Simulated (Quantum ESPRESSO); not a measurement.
A calculation with Quantum ESPRESSO 7.5 of ZrIn (native input, structure typed inline):

pw.in

```
&CONTROL
  calculation = 'scf'
  prefix = 'pwscf'
  outdir = './tmp'
  pseudo_dir = './pseudo'
  tprnfor = .true.
  tstress = .true.
  disk_io = 'nowf'
/
&SYSTEM
  ibrav = 0
  nat = 4
  ntyp = 2
  ecutwfc = 55
  ecutrho = 440
  nbnd = 34
  occupations = 'smearing'
  smearing = 'fd'
  degauss = 0.00367493
/
&ELECTRONS
  conv_thr = 8d-10
  electron_maxstep = 120
  mixing_beta = 0.5
/
ATOMIC_SPECIES
Zr    91.2240 Zr_pbe_v1.uspp.F.UPF
In   114.8180 In.pbe-dn-rrkjus_psl.0.2.2.UPF
CELL_PARAMETERS angstrom
  -3.3499691200    0.0604464800    0.5067334300
   0.7186545200    0.1962634200   -4.3836855100
   0.1208929500   -5.9619599100    0.2767762100
ATOMIC_POSITIONS crystal
Zr     0.9972460900    0.9991245100    0.5001621300
Zr     0.0048383100    0.0032611000    0.9984501400
In     0.5003593300    0.5000809600    0.2504299800
In     0.4975562800    0.4975334200    0.7509577500
K_POINTS automatic
8 6 5 0 0 0
```

Potentials or basis: SSSP 1.3 efficiency PBE.

The run is started by

```console
$ OMP_NUM_THREADS=1 pw.x -in pw.in > pw.out
```

The cell comes from a database or a generator and needn't be the stable form of this composition.

Task: Write the same calculation in another form: ASE script, Cartesian positions.

Result: As run:

run.py

```python
import numpy as np
from ase.calculators.espresso import Espresso, EspressoProfile
from ase.io import read

atoms = read('ZrIn.xyz')

input_data = {
    'control': {'calculation': 'scf', 'prefix': 'pwscf', 'outdir': './tmp', 'tprnfor': True, 'tstress': True, 'disk_io': 'nowf'},
    'system': {'ecutwfc': 55.0, 'ecutrho': 440.0, 'nbnd': 34, 'occupations': 'smearing', 'smearing': 'fd', 'degauss': 0.00367493},
    'electrons': {'conv_thr': 8e-10, 'electron_maxstep': 120, 'mixing_beta': 0.5},
}
pseudopotentials = {'Zr': 'Zr_pbe_v1.uspp.F.UPF', 'In': 'In.pbe-dn-rrkjus_psl.0.2.2.UPF'}
profile = EspressoProfile(command='pw.x', pseudo_dir='pseudo')
dft = Espresso(profile=profile, input_data=input_data, pseudopotentials=pseudopotentials, kpts=(8, 6, 5), koffset=(0, 0, 0))
atoms.calc = dft

print(f'energy {atoms.get_potential_energy():.8f} eV')
print('forces (eV/A)')
print(np.round(atoms.get_forces(), 6))
print('stress (eV/A^3, Voigt)')
print(np.round(atoms.get_stress(), 8))
print(f'Fermi level {dft.get_fermi_level():.4f} eV')
```

ZrIn.xyz

```xyz
4
Lattice="-3.3499691200 0.0604464800 0.5067334300 0.7186545200 0.1962634200 -4.3836855100 0.1208929500 -5.9619599100 0.2767762100" Properties=species:S:1:pos:R:3 pbc="T T T"
Zr    -2.5622521860     -2.7255749584     -3.7360767267
Zr     0.1068409980     -5.9517872134      0.2645033422
In    -1.2865276431     -1.3646609413     -1.8693357979
In    -1.2184580346     -4.3494568633     -1.7210544037
```

Potentials or basis: SSSP 1.3 efficiency PBE.

Run with:

```console
$ OMP_NUM_THREADS=1 python run.py
```

Both were run:

|  | native input, structure typed inline | ASE script, Cartesian positions |
| --- | --- | --- |
| Pressure | 18.9 GPa | 18.9 GPa |
| Largest force | 0.435 eV/Å | 0.435 eV/Å |
| Band gap on the k mesh | none (metal or under the smearing width) | none (metal or under the smearing width) |

Keys that steer only the numerical path or the files written may differ.

Caveat: so large a pressure means that the cell lies far from this level's equilibrium, or that cutoff or potentials fall short.

Timing: of two timed runs behind this (PBE single point; inputs of 4 atoms), the shorter took 5.4 min of wall time and the longer 5.5 min, on one thread of Intel Xeon Platinum 8259CL (Skylake/Cascade Lake). The hosts were shared with other jobs.
